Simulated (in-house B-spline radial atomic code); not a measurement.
# Fe⁹⁺: ionisation energy by several methods

Aim: the ionisation energy of Fe⁹⁺ by several methods, each as the difference of two self-consistent energies (Fe⁹⁺ and the next ion, [Ne] 3s2 3p4).

The numbers are computed with in-house B-spline radial atomic code version 1 (Dirac-Coulomb, several functionals; spherical all-electron atom at the radial basis limit), except any that are marked as measured or tabulated.

## (1) Starting point

* element: iron (Z = 26)
* charge: +9
* electrons: 17
* configuration: [Ne] 3s2 3p5
* nucleus: Fermi, rms radius 3.738 fm

The outer shells:

[Ne] 3s2 3p5
```
[Ne] core
3s [↑↓]
3p [↑↓][↑↓][↑ ]
```

The boxes only draw the filling; these runs are spin-restricted and spherical.

## (2) AM05, a GGA

Settings of the run:

```ini
Z = 26
electrons = 17.0
configuration = [Ne] 3s2 3p5
hamiltonian = dirac
method = am05
spin_polarised = False
nucleus = fermi
rms_radius = 3.7377
mass_number = 56
atomic_mass = 55.934935537
speed_of_light = 137.035999084
```

Results of the run (chosen fields of its result record, rounded):

```text
status: converged
scf [iteration, energy, orbital gradient]:
  - [1, -1235.09832836, 0.891]
  - [2, -1240.74606493, 0.238]
  - [3, -1241.15169563, 0.0842]
  - [4, -1241.20689754, 0.0293]
  - [5, -1241.21463688, 0.00928]
  - [6, -1241.21529495, 0.000142]
  - [7, -1241.21529514, 2.53e-06]
  - [8, -1241.21529514, 7.26e-09]
energy [hartree]: {"total": -1241.21529514, "kinetic": 1258.8504959, "nuclear": -2833.93638893, "coulomb": 380.667069818, "xc": -46.7964719239}
breit [hartree]: {"gaunt": 0.5102985, "retardation": -0.04475958, "frequency_dependence": -0.001193741}
qed [hartree]: {"self_energy": 0.3407599, "uehling": -0.02880309, "wichmann_kroll": 0.0001758204}
recoil [hartree]: 0.009575432
total_with_corrections [hartree]: -1240.42924184
orbitals [hartree, bohr; first row names the columns]:
  - ["name", "occ", "eps", "<r>", "<r^2>", "<1/r>", "r_max", "density_at_nucleus", "small_component", "breit_shift", "self_energy", "hyperfine_A/g_I (MHz)"]
  - ["1s1/2", 2.0, -264.71641, 0.058543, 0.0046093, 25.939, 0.038321, 6699.6, 0.0087203, 0.30762, 0.15107, 4516000.0]
  - ["2s1/2", 2.0, -38.214166, 0.2663, 0.083705, 5.5869, 0.22265, 631.85, 0.0016094, 0.029076, 0.015184, 422520.0]
  - ["2p1/2", 2.0, -34.109298, 0.23288, 0.066649, 5.5323, 0.17815, 3.4548, 0.0015908, 0.044021, -0.00032438, 126330.0]
  - ["2p3/2", 4.0, -33.650507, 0.23587, 0.068235, 5.4344, 0.18063, "-", 0.0015691, 0.032562, 0.00071166, 23728.0]
  - ["3s1/2", 2.0, -10.46685, 0.73585, 0.61715, 1.9453, 0.6683, 113.95, 0.00043598, 0.0050829, 0.0028088, 76124.0]
  - ["3p1/2", 1.6667, -9.2095068, 0.73932, 0.6315, 1.8646, 0.66171, 0.65055, 0.00040891, 0.0071829, -2.6415e-05, 21209.0]
  - ["3p3/2", 3.3333, -9.1325957, 0.74506, 0.64109, 1.8438, 0.66729, "-", 0.00040468, 0.0051768, 0.0001472, 3994.3]
sum_r [bohr^k]: {"-1": 108.9977, "1": 7.246345, "2": 5.006639}
density_at_nucleus [bohr^-3]: 14898.71
radius_at_0.001 [bohr]: 1.883
radius_enclosing [bohr]: {"0.5": 0.3024, "0.9": 0.9021, "0.99": 1.349}
slater [hartree]:
  F0(3s1/2,3s1/2): 1.2207
  F0(3s1/2,3p1/2): 1.2181
  G1(3s1/2,3p1/2): 0.80742
  F0(3s1/2,3p3/2): 1.2134
  G1(3s1/2,3p3/2): 0.80596
  F0(3p1/2,3p1/2): 1.217
  F0(3p1/2,3p3/2): 1.2123
  G2(3p1/2,3p3/2): 0.61474
  F0(3p3/2,3p3/2): 1.2076
  F2(3p3/2,3p3/2): 0.61302
ionisation_energy [hartree]: 9.70508102
ionisation_energy_with_corrections [hartree]: 9.70186498
```

Wall time 1 s (1 thread, shared host).

The run also solves the next ion with the same method; the record keeps the difference, ionisation_energy. radius_at_0.001 is where the density falls to 0.001 electrons per bohr³.

Radial density 4πr²n(r) and radial functions P(r) = rR(r):

| r (bohr) | 4πr²n | 3s1/2 | 3p3/2 |
| --- | --- | --- | --- |
| 0.00365 | 1.815 | 0.1170 | 0.0030 |
| 0.00516 | 3.312 | 0.1578 | 0.0058 |
| 0.00729 | 5.845 | 0.2090 | 0.0113 |
| 0.0103 | 9.857 | 0.2698 | 0.0216 |
| 0.0146 | 15.66 | 0.3357 | 0.0410 |
| 0.0206 | 22.61 | 0.3929 | 0.0753 |
| 0.0291 | 28.92 | 0.4183 | 0.1342 |
| 0.0411 | 31.50 | 0.3745 | 0.2287 |
| 0.0581 | 28.79 | 0.2178 | 0.3660 |
| 0.0820 | 24.85 | -0.0719 | 0.5332 |
| 0.116 | 27.24 | -0.4444 | 0.6770 |
| 0.164 | 34.19 | -0.7141 | 0.6798 |
| 0.232 | 31.18 | -0.6055 | 0.3960 |
| 0.327 | 16.74 | 0.0179 | -0.2097 |
| 0.463 | 10.14 | 0.8833 | -0.9243 |
| 0.654 | 12.06 | 1.3240 | -1.2754 |
| 0.924 | 7.115 | 1.0124 | -1.0082 |
| 1.31 | 1.290 | 0.4011 | -0.4429 |
| 1.85 | 0.05506 | 0.0728 | -0.0953 |
| 2.61 | 0.0003401 | 0.0047 | -0.0078 |

Clear maxima of the radial density (full grid of the record): 0.041, 0.20, 0.65 bohr.

## (3) OLYP, a GGA

Changes to the settings of step 2:

```diff
@@ -4,3 +4,3 @@
 hamiltonian = dirac
-method = am05
+method = optx,lyp
 spin_polarised = False
```

From the record:

```text
status: converged
iterations: 8
energy [hartree]: {"total": -1243.75197287, "kinetic": 1261.83777867, "nuclear": -2837.35761762, "coulomb": 381.169886842, "xc": -49.4020207637}
breit [hartree]: {"gaunt": 0.5118699, "retardation": -0.04484617, "frequency_dependence": -0.00119825}
qed [hartree]: {"self_energy": 0.3417897, "uehling": -0.02889131, "wichmann_kroll": 0.0001763499}
recoil [hartree]: 0.009597769
total_with_corrections [hartree]: -1242.96347487
orbitals [hartree, bohr; first row names the columns]:
  - ["name", "occ", "eps", "<r>"]
  - ["1s1/2", 2.0, -265.24314, 0.058472]
  - ["2s1/2", 2.0, -38.344961, 0.26559]
  - ["2p1/2", 2.0, -34.214398, 0.23241]
  - ["2p3/2", 4.0, -33.753912, 0.23539]
  - ["3s1/2", 2.0, -10.512821, 0.73443]
  - ["3p1/2", 1.6667, -9.2407661, 0.73885]
  - ["3p3/2", 3.3333, -9.1643256, 0.74454]
sum_r [bohr^k]: {"-1": 109.1293, "1": 7.236601, "2": 4.994282}
ionisation_energy [hartree]: 9.73624129
ionisation_energy_with_corrections [hartree]: 9.73301069
```

It took 1 s on 1 thread, shared host.

## (4) LDA (PW92)

Changes to the settings of step 3:

```diff
@@ -4,3 +4,3 @@
 hamiltonian = dirac
-method = optx,lyp
+method = lda,pw
 spin_polarised = False
```

From the record:

```text
status: converged
iterations: 8
energy [hartree]: {"total": -1240.96114135, "kinetic": 1258.48105455, "nuclear": -2833.55807557, "coulomb": 380.650786894, "xc": -46.5349072234}
breit [hartree]: {"gaunt": 0.510216, "retardation": -0.04480085, "frequency_dependence": -0.001194388}
qed [hartree]: {"self_energy": 0.3404847, "uehling": -0.02877911, "wichmann_kroll": 0.0001756772}
recoil [hartree]: 0.009570317
total_with_corrections [hartree]: -1240.17546906
orbitals [hartree, bohr; first row names the columns]:
  - ["name", "occ", "eps", "<r>"]
  - ["1s1/2", 2.0, -264.67761, 0.058562]
  - ["2s1/2", 2.0, -38.212306, 0.26652]
  - ["2p1/2", 2.0, -34.124506, 0.23296]
  - ["2p3/2", 4.0, -33.6656, 0.23595]
  - ["3s1/2", 2.0, -10.463406, 0.7362]
  - ["3p1/2", 1.6667, -9.2143671, 0.73925]
  - ["3p3/2", 3.3333, -9.1369643, 0.74507]
sum_r [bohr^k]: {"-1": 108.9832, "1": 7.247952, "2": 5.010948}
ionisation_energy [hartree]: 9.70989516
ionisation_energy_with_corrections [hartree]: 9.70667547
```

It took 1.1 s on 1 thread, shared host.

## (5) BLYP, a GGA

Changes to the settings of step 4:

```diff
@@ -4,3 +4,3 @@
 hamiltonian = dirac
-method = lda,pw
+method = b88,lyp
 spin_polarised = False
```

From the record:

```text
status: converged
iterations: 8
energy [hartree]: {"total": -1243.63627433, "kinetic": 1261.74639164, "nuclear": -2837.06523645, "coulomb": 380.942598208, "xc": -49.2600277243}
breit [hartree]: {"gaunt": 0.5119862, "retardation": -0.0448693, "frequency_dependence": -0.00119969}
qed [hartree]: {"self_energy": 0.3421798, "uehling": -0.028925, "wichmann_kroll": 0.000176542}
recoil [hartree]: 0.00959575
total_with_corrections [hartree]: -1242.84733006
orbitals [hartree, bohr; first row names the columns]:
  - ["name", "occ", "eps", "<r>"]
  - ["1s1/2", 2.0, -265.33375, 0.058461]
  - ["2s1/2", 2.0, -38.281372, 0.26597]
  - ["2p1/2", 2.0, -34.15239, 0.23267]
  - ["2p3/2", 4.0, -33.691871, 0.23567]
  - ["3s1/2", 2.0, -10.474372, 0.73553]
  - ["3p1/2", 1.6667, -9.2122791, 0.73958]
  - ["3p3/2", 3.3333, -9.1351831, 0.7454]
sum_r [bohr^k]: {"-1": 109.1181, "1": 7.245244, "2": 5.009996}
ionisation_energy [hartree]: 9.70796132
ionisation_energy_with_corrections [hartree]: 9.70473408
```

Run time: 1.4 s. Hardware: 1 thread, shared host.

## (6) BP86, a GGA

Changes to the settings of step 5:

```diff
@@ -4,3 +4,3 @@
 hamiltonian = dirac
-method = b88,lyp
+method = b88,p86
 spin_polarised = False
```

From the record:

```text
status: converged
iterations: 8
energy [hartree]: {"total": -1243.71458703, "kinetic": 1261.87525461, "nuclear": -2837.23885073, "coulomb": 380.994990142, "xc": -49.3459810496}
breit [hartree]: {"gaunt": 0.5119625, "retardation": -0.04484224, "frequency_dependence": -0.001199092}
qed [hartree]: {"self_energy": 0.3422787, "uehling": -0.02893368, "wichmann_kroll": 0.0001765941}
recoil [hartree]: 0.009598032
total_with_corrections [hartree]: -1242.92554621
orbitals [hartree, bohr; first row names the columns]:
  - ["name", "occ", "eps", "<r>"]
  - ["1s1/2", 2.0, -265.33875, 0.058453]
  - ["2s1/2", 2.0, -38.291448, 0.26586]
  - ["2p1/2", 2.0, -34.15317, 0.23264]
  - ["2p3/2", 4.0, -33.692819, 0.23563]
  - ["3s1/2", 2.0, -10.489292, 0.73505]
  - ["3p1/2", 1.6667, -9.2220946, 0.73899]
  - ["3p3/2", 3.3333, -9.1452437, 0.7447]
sum_r [bohr^k]: {"-1": 109.1247, "1": 7.240516, "2": 4.998127}
ionisation_energy [hartree]: 9.71773168
ionisation_energy_with_corrections [hartree]: 9.71450698
```

Wall time 1.1 s (1 thread, shared host).

## (7) PBE, a GGA

Changes to the settings of step 6:

```diff
@@ -4,3 +4,3 @@
 hamiltonian = dirac
-method = b88,p86
+method = pbe,pbe
 spin_polarised = False
```

From the record:

```text
status: converged
iterations: 8
energy [hartree]: {"total": -1243.30586313, "kinetic": 1261.41692169, "nuclear": -2836.69002888, "coulomb": 380.893806088, "xc": -48.9265620236}
breit [hartree]: {"gaunt": 0.5116957, "retardation": -0.044816, "frequency_dependence": -0.001198005}
qed [hartree]: {"self_energy": 0.3421094, "uehling": -0.02891922, "wichmann_kroll": 0.0001765084}
recoil [hartree]: 0.009595164
total_with_corrections [hartree]: -1242.51721954
orbitals [hartree, bohr; first row names the columns]:
  - ["name", "occ", "eps", "<r>"]
  - ["1s1/2", 2.0, -265.24716, 0.058463]
  - ["2s1/2", 2.0, -38.277543, 0.26588]
  - ["2p1/2", 2.0, -34.140689, 0.23266]
  - ["2p3/2", 4.0, -33.680615, 0.23565]
  - ["3s1/2", 2.0, -10.484725, 0.73537]
  - ["3p1/2", 1.6667, -9.2176357, 0.73956]
  - ["3p3/2", 3.3333, -9.1409297, 0.7453]
sum_r [bohr^k]: {"-1": 109.1036, "1": 7.244251, "2": 5.005667}
ionisation_energy [hartree]: 9.71300757
ionisation_energy_with_corrections [hartree]: 9.70978477
```

It took 1.4 s on 1 thread, shared host.

## (8) The ladder

| method | rung | total energy (hartree) | ΔSCF (eV) | with Breit, QED, recoil (eV) | −ε highest (eV) | corrected ΔSCF less tabulated (eV) |
| --- | --- | --- | --- | --- | --- | --- |
| LDA (PW92) | LDA | -1240.9611 | 264.22 | 264.13 | 248.63 (3p3/2) | +2.03 |
| AM05 | GGA | -1241.2153 | 264.09 | 264.00 | 248.51 (3p3/2) | +1.90 |
| OLYP | GGA | -1243.7520 | 264.94 | 264.85 | 249.37 (3p3/2) | +2.75 |
| BLYP | GGA | -1243.6363 | 264.17 | 264.08 | 248.58 (3p3/2) | +1.98 |
| BP86 | GGA | -1243.7146 | 264.43 | 264.35 | 248.85 (3p3/2) | +2.25 |
| PBE | GGA | -1243.3059 | 264.30 | 264.22 | 248.74 (3p3/2) | +2.12 |

**Reading.** Tables give 262.1 ± 0.12 eV (semi-empirical; NIST Atomic Spectra Database) for the ionisation energy. AM05 misses by +1.90 eV, the least, and OLYP by +2.75 eV (1.0 %), the most. All methods miss on the same side by much the same amount, which points to something that they share. PBE is off by +2.12 eV. Open shells are averaged (over orientations, and over spins where the run is restricted), while tables refer to the lowest levels. For the semilocal functionals minus the highest level recovers only 94 % of their own ΔSCF value, a mark of self-interaction.

What each method cost (CPU seconds, one thread, shared host; runs marked * also made radial tables):

| method | CPU time | miss (eV) |
| --- | --- | --- |
| BP86 | 0.61 s | +2.25 |
| AM05* | 0.62 s | +1.90 |
| OLYP* | 0.63 s | +2.75 |
| LDA (PW92) | 0.72 s | +2.03 |
| BLYP | 0.79 s | +1.98 |
| PBE | 0.83 s | +2.12 |
